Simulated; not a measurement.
# TiO2 (R-3m): further runs

The runs below take TiO2 through band structure, single point, equation of state, with LDA, r2SCAN.

Program: an electronic-structure code. These are calculated values, not measurements. Logs are shortened: lines on timing, memory, paths and dates and some standing lists are left out, and cuts for length are marked.

**1. The crystal as given**

It takes space group R-3m (No. 166, trigonal). Conventional cell: a = 2.995 Å, b = 2.995 Å, c = 20.945 Å, α = 90.00°, β = 90.00°, γ = 120.00°. Around Ti (site symmetry -3m) lie 6 O at 1.98 Å. Around O (site symmetry 3m) lie 3 Ti at 1.98 Å.


**2. Band structure, LDA**

input.yaml reads:

```yaml
crystal:
  lattice:
    - [1.4973312015, 0.8644845722, 6.9815443949]
    - [-1.4973312015, 0.8644845722, 6.9815443949]
    - [0.0, -1.7289691445, 6.9815443949]
  atoms:
    - { symbol: Ti, position: [0.0, 0.0, 0.0] }
    - { symbol: O, position: [0.379533, 0.379533, 0.379533] }
    - { symbol: O, position: [0.620467, 0.620467, 0.620467] }
hamiltonian:
  xc: lda
  pseudopotentials: { kind: paw }
kpoints:
  mp_grid: { grid: [10, 10, 10] }
  band_path:
    path:
      - [[0.0, 0.0, 0.0], [0.5, 0.0, 0.0], [0.5, 0.1768882983, -0.1768882983]]
      - [[0.8231117017, 0.5, 0.1768882983], [0.5, 0.5, 0.5], [0.0, 0.0, 0.0], [0.3384441492, 0.0, -0.3384441492]]
      - [[0.6615558508, 0.3384441492, 0.0], [0.5, 0.5, 0.0], [0.6615558508, 0.6615558508, 0.1768882983], [0.5, 0.5, 0.5]]
      - [[0.5, 0.0, 0.0], [0.8231117017, 0.3384441492, 0.3384441492]]
    npoints: 14
scf:
  occupations: { method: fermi_dirac, width: 0.05 }
  n_extra_bands: 7
output:
  forces: true
  stress: true
  eigenvalues: true
  fatbands: true
```

Potentials or basis: built-in PAW.

On the command line:

```
$ dft run input.yaml --threads 2 --pin off --max-ram 5632MiB --backend cpu --events-out ev --progress --plain --runs-dir out
```

Standard output:

```text
Warning: RAYON_NUM_THREADS=2 ignored (pool sized by the plan → 2); use --threads N
basis.fft_grid_basis auto: the FFT boxes are laid along the combinations [[1, 0, -1], [0, 1, -1], [0, 0, 1]] of the cell's own vectors, 2.995, 2.995 and 7.192 Å long. The dense box has 24×24×50 points. Along the cell's own vectors, as sized, it would have 50×50×50, 4.34 times as many. Of the 12 symmetry operations that the crystal satisfies within crystal.symmetry.tolerance (time reversal apart; of a slab, those that keep its plane) the dense box along the cell's own vectors carries 12, and the one as laid loses 8 of those. basis.fft_grid_basis: typed keeps the cell's own vectors: state it where this run's energies or levels are differenced outside the engine with another run's, or held beside a run that keeps those vectors.
scf.n_extra_bands = 7 over 12 filled bands (N_el = 24.0): the run solves 19 bands
Engine: dft, aarch64-unknown-linux-gnu
Pseudopotentials: kind: paw
Pseudopotential: Ti, paw, valence charge 12, recommended cutoff 420 eV (normal), Ti.paw
Pseudopotential: O, paw, valence charge 6, recommended cutoff 420 eV (normal), O.paw
Functional definition: SPW92
  exchange = slater_x
  correlation = pw_c
Crystal: 3 atoms, lattice volume = 54.222 Å³
Basis set: ecut = 420 eV, 1031 PW (Γ), FFT grids on a1−a3, a2−a3, a3
Bands: 19, of which v1, the nominal top of the filled ones, is band 12 counted from 1 (11 counted from 0)
Symmetry: 12 space group operations
Space group: R-3m (ITA 166), of the structure as read, at distance tolerance 3.8e-5 Å
k-points: 116 of 1000
Non-local potential: Ti, projectors of the file, l = 0: 3, l = 1: 2, l = 2: 3, l = 3: 1
Non-local potential: O, projectors of the file, l = 0: 2, l = 1: 2, l = 2: 1
PAW form: soft (Blöchl's): semilocal exchange-correlation on the pseudo side does not see the compensation charge
PAW frozen core: Ti, regenerated for the run's functional, and the local potential with it (the file was generated under x = pbe(κ = 0.804, μ = 0.2195149727645171), c = pbe(β = 0.06672455060314922))
PAW frozen core: O, regenerated for the run's functional, and the local potential with it (the file was generated under x = pbe(κ = 0.804, μ = 0.2195149727645171), c = pbe(β = 0.06672455060314922))
PAW one-centre angular grid: Ti, 590 points (default); XC on 64 Gauss nodes
PAW one-centre angular grid: O, 110 points (default); XC on 64 Gauss nodes
Initial density: superposition of atomic densities (neutral atoms: chi_scale 0, normalization atom), corrected by the library's trained network
Initial wavefunctions: pseudopotential atomic-orbital guess
Functional: x = slater, c = lda
SCF iter   1: F=—  HF=-3564.611201 eV  |F-HF|=—  |Δ(HF+E_count)|=         —  Δρ=1.71e-2  dr2=1.59e-1  ethr=1.77e-3  ⟨swp⟩=6.0  Hψ=11659  notcnv=0
preconditioner: auto → none  [insulator: Δε(μ)=2.376 eV  Ē_g=11.984 eV  σ=0.050 eV  W_gap=1.00  n_scr=4 (ndim 8)  ℏωp=20.2 eV  f_vac=0.405  D(μ)=0.00/eV (n_scr^D=0)  ε∞_Penn≈3.8]
SCF iter   2: F=—  HF=-3564.650284 eV  |F-HF|=—  |Δ(HF+E_count)|=   3.91e-2  Δρ=2.59e-2  dr2=3.79e-1  ethr=6.63e-4  ⟨swp⟩=2.3  Hψ=4601  notcnv=0  defer=198  recentre
SCF iter   3: F=—  HF=-3564.582902 eV  |F-HF|=—  |Δ(HF+E_count)|=   6.74e-2  Δρ=4.16e-3  dr2=6.94e-3  ethr=6.63e-4  ⟨swp⟩=2.2  Hψ=3376  notcnv=0  defer=198
SCF iter   4: F=—  HF=-3564.581480 eV  |F-HF|=—  |Δ(HF+E_count)|=   1.42e-3  Δρ=8.77e-4  dr2=2.01e-4  ethr=2.89e-5  ⟨swp⟩=2.9  Hψ=4579  notcnv=0  defer=198
SCF iter   5: F=—  HF=-3564.581413 eV  |F-HF|=—  |Δ(HF+E_count)|=   6.63e-5  Δρ=3.16e-4  dr2=3.11e-5  ethr=8.38e-7  ⟨swp⟩=2.1  Hψ=3419  notcnv=0  defer=198
SCF iter   6: F=—  HF=-3564.581406 eV  |F-HF|=—  |Δ(HF+E_count)|=   7.13e-6  Δρ=7.31e-5  dr2=1.76e-6  ethr=1.30e-7  ⟨swp⟩=2.6  Hψ=3492  notcnv=0  defer=198
SCF iter   7: F=-3564.581406 eV  HF=-3564.581406 eV  |F-HF|=5.41e-8  |Δ(HF+E_count)|=   2.20e-7  Δρ=1.26e-5  dr2=7.13e-8  ethr=4.17e-10  ⟨swp⟩=8.9  Hψ=11987  notcnv=0
SCF 1 converged in 7 iterations: F = -3564.581406 eV  dr2 = 7.13e-8
NSCF: frozen V_eff on 130 k-points
SCF converged after 7 iterations
Free energy (F): -3564.581406 eV
Harris-Foulkes:  -3564.581406 eV  (|F-HF|=5.41e-8)
Internal energy: -3564.581406 eV  (E = F + TS)
E sigma→0 (E₀):  -3564.581406 eV
Fermi energy:    2.361130 eV
--- Per-component energies (eV) ---
  E_band       = -370.709208
  E_kinetic    = 618.235923
  E_local      = -4082.735388  (includes V_loc(G=0)·N_el)
  E_nonlocal   = 105.938222
  E_hartree    = 1768.161264
  E_xc         = -241.788138
  E_vxc        = -308.264674  (∫ρ·V_xc dr)
  E_paw        = -1289.903475  (= ΣΔE_a)
  E_vpaw       = -240.222227  (= ΣTr[D̂ρ^β])
  E_aug_tail   = 0.005196  (compensation charges beyond the density's cutoff)
  E_ewald      = -443.014804
  E_core_change = 0.519793  (= ΣΔE_core)
  E_smearing   = -0.000000  (= −TS)
  E_closure    = -0.000000  (closes the sum)
  Σ components = -3564.581406   (vs F -3564.581406, Δ=0.00e0)
--- Forces (eV/Å), atoms counted from 1 ---
  atom   1  Ti    -0.00000000     0.00000000     0.00000000
  atom   2  O      0.00000000     0.00000000    -0.83269070
  atom   3  O      0.00000000    -0.00000000     0.83269070
  max |Σ_I F_I| component: 1.11e-16 eV/Å
--- Stress (GPa, compression-positive) ---
       -8.971371       0.000000       0.000000
        0.000000      -8.971371      -0.000000
        0.000000      -0.000000      -4.800885
  P = ⅓ Tr σ = -7.5812 GPa (-75.812 kbar)
--- Band table (eV; the first three rows and the last of 116) ---
  k-point 0: bands = ["-54.7129", "-31.2843", "-31.0204", "-31.0204", "-16.0930", "-14.2711", "-2.6456", "-2.6005", "-2.6005", "0.3834", "0.8377", "0.8377", "3.6313", "3.6313", "5.3395", "7.8647", "7.8647", "8.0872", "11.1431"]
  k-point 1: bands = ["-54.7059", "-31.2721", "-31.0792", "-31.0314", "-15.9604", "-14.3386", "-2.6676", "-2.5039", "-2.4974", "0.3084", "0.6117", "0.6179", "3.7701", "3.8665", "5.3028", "7.5550", "7.8041", "8.3957", "11.5050"]
  k-point 2: bands = ["-54.6876", "-31.2471", "-31.2229", "-31.0602", "-15.6166", "-14.5036", "-2.7481", "-2.2333", "-2.1407", "-0.6699", "0.1935", "0.9259", "3.9630", "4.3085", "5.1725", "7.0636", "7.6884", "9.1912", "12.2409"]
  k-point 115: bands = ["-54.7129", "-31.2843", "-31.0204", "-31.0204", "-16.0926", "-14.2719", "-2.6228", "-2.6005", "-2.6005", "0.3222", "0.8379", "0.8379", "3.6313", "3.6313", "5.3513", "7.8645", "7.8645", "8.8789", "9.6347"]
```

It took 6.8 s on 2 threads of Arm Neoverse V1, shared host; peak memory 0.38 GiB.

Results:

| Quantity | Value |
| --- | --- |
| Free energy | -3564.5814 eV |
| Pressure | -7.6 GPa |
| Largest force | 0.833 eV/Å |
| Band gap on the k mesh | 2.62 eV, indirect (least direct gap 2.79 eV) |
| Band gap along the path | 2.60 eV, indirect (least direct gap 2.79 eV) |

Forces on the atoms (eV/Å):
```
Ti   0.000  0.000  0.000
O    0.000  0.000 -0.833
O    0.000  0.000  0.833
```

Levels at the corners of the path, in eV from the valence-band top:
| point | band 10 | band 11 | band 12 | band 13 | band 14 | band 15 |
| --- | --- | --- | --- | --- | --- | --- |
| Γ | -0.64 | -0.19 | -0.19 | 2.60 | 2.60 | 4.31 |
| L | -1.71 | -1.22 | -0.67 | 2.85 | 3.64 | 3.72 |
| B1 | -1.45 | -1.44 | -1.08 | 2.82 | 3.88 | 3.90 |
| B | -1.45 | -1.44 | -1.08 | 2.82 | 3.88 | 3.90 |
| Z | -0.70 | -0.19 | -0.19 | 2.60 | 2.60 | 4.32 |
| Γ | -0.64 | -0.19 | -0.19 | 2.60 | 2.60 | 4.31 |
| X | -1.44 | -1.44 | -1.09 | 2.81 | 3.89 | 3.89 |
| Q | -1.44 | -1.44 | -1.09 | 2.81 | 3.89 | 3.89 |
| F | -1.71 | -1.22 | -0.66 | 2.85 | 3.64 | 3.72 |
| P1 | -1.71 | -1.22 | -0.66 | 2.86 | 3.65 | 3.72 |
| Z | -0.70 | -0.19 | -0.19 | 2.60 | 2.60 | 4.32 |
| L | -1.71 | -1.22 | -0.67 | 2.85 | 3.64 | 3.72 |
| P | -1.71 | -1.22 | -0.66 | 2.86 | 3.65 | 3.72 |

Caveat: the pressure holds a Pulay correction of +0.6 GPa for the finite cutoff; the PAW data sets come from PBE, with cores solved anew for the run's functional, which leaves a small shift of forces and pressure.

**3. Single point, LDA, 16.99 Å³/atom (volume scaled by 0.94)**

input.yaml reads:

```yaml
crystal:
  lattice:
    - [1.4667648451, 0.8468370781, 6.8390239066]
    - [-1.4667648451, 0.8468370781, 6.8390239066]
    - [0.0, -1.6936741564, 6.8390239066]
  atoms:
    - { symbol: Ti, position: [0.0, 0.0, 0.0] }
    - { symbol: O, position: [0.379533, 0.379533, 0.379533] }
    - { symbol: O, position: [0.620467, 0.620467, 0.620467] }
hamiltonian:
  xc: lda
  pseudopotentials: { kind: paw }
kpoints:
  mp_grid: { grid: [10, 10, 10] }
scf:
  occupations: { method: fermi_dirac, width: 0.05 }
output:
  forces: true
  stress: true
  eigenvalues: true
```

Potentials or basis: built-in PAW.

On the command line:

```
$ dft run input.yaml --threads 2 --pin off --max-ram 5632MiB --backend cpu --events-out ev --progress --plain --runs-dir out
```

It took 3.2 s on 2 threads of Arm Neoverse V1, shared host; peak memory 0.36 GiB.

It converged, with:

```
Free energy            : -3564.6586 eV
Pressure               : 0.4 GPa
Largest force          : 0.080 eV/Å
Band gap on the k mesh : 2.81 eV, indirect (least direct gap 2.96 eV)
```

Caveat: the pressure holds a Pulay correction of +0.7 GPa for the finite cutoff; the PAW data sets come from PBE, with cores solved anew for the run's functional, which leaves a small shift of forces and pressure.

[end of part 1 of 2]
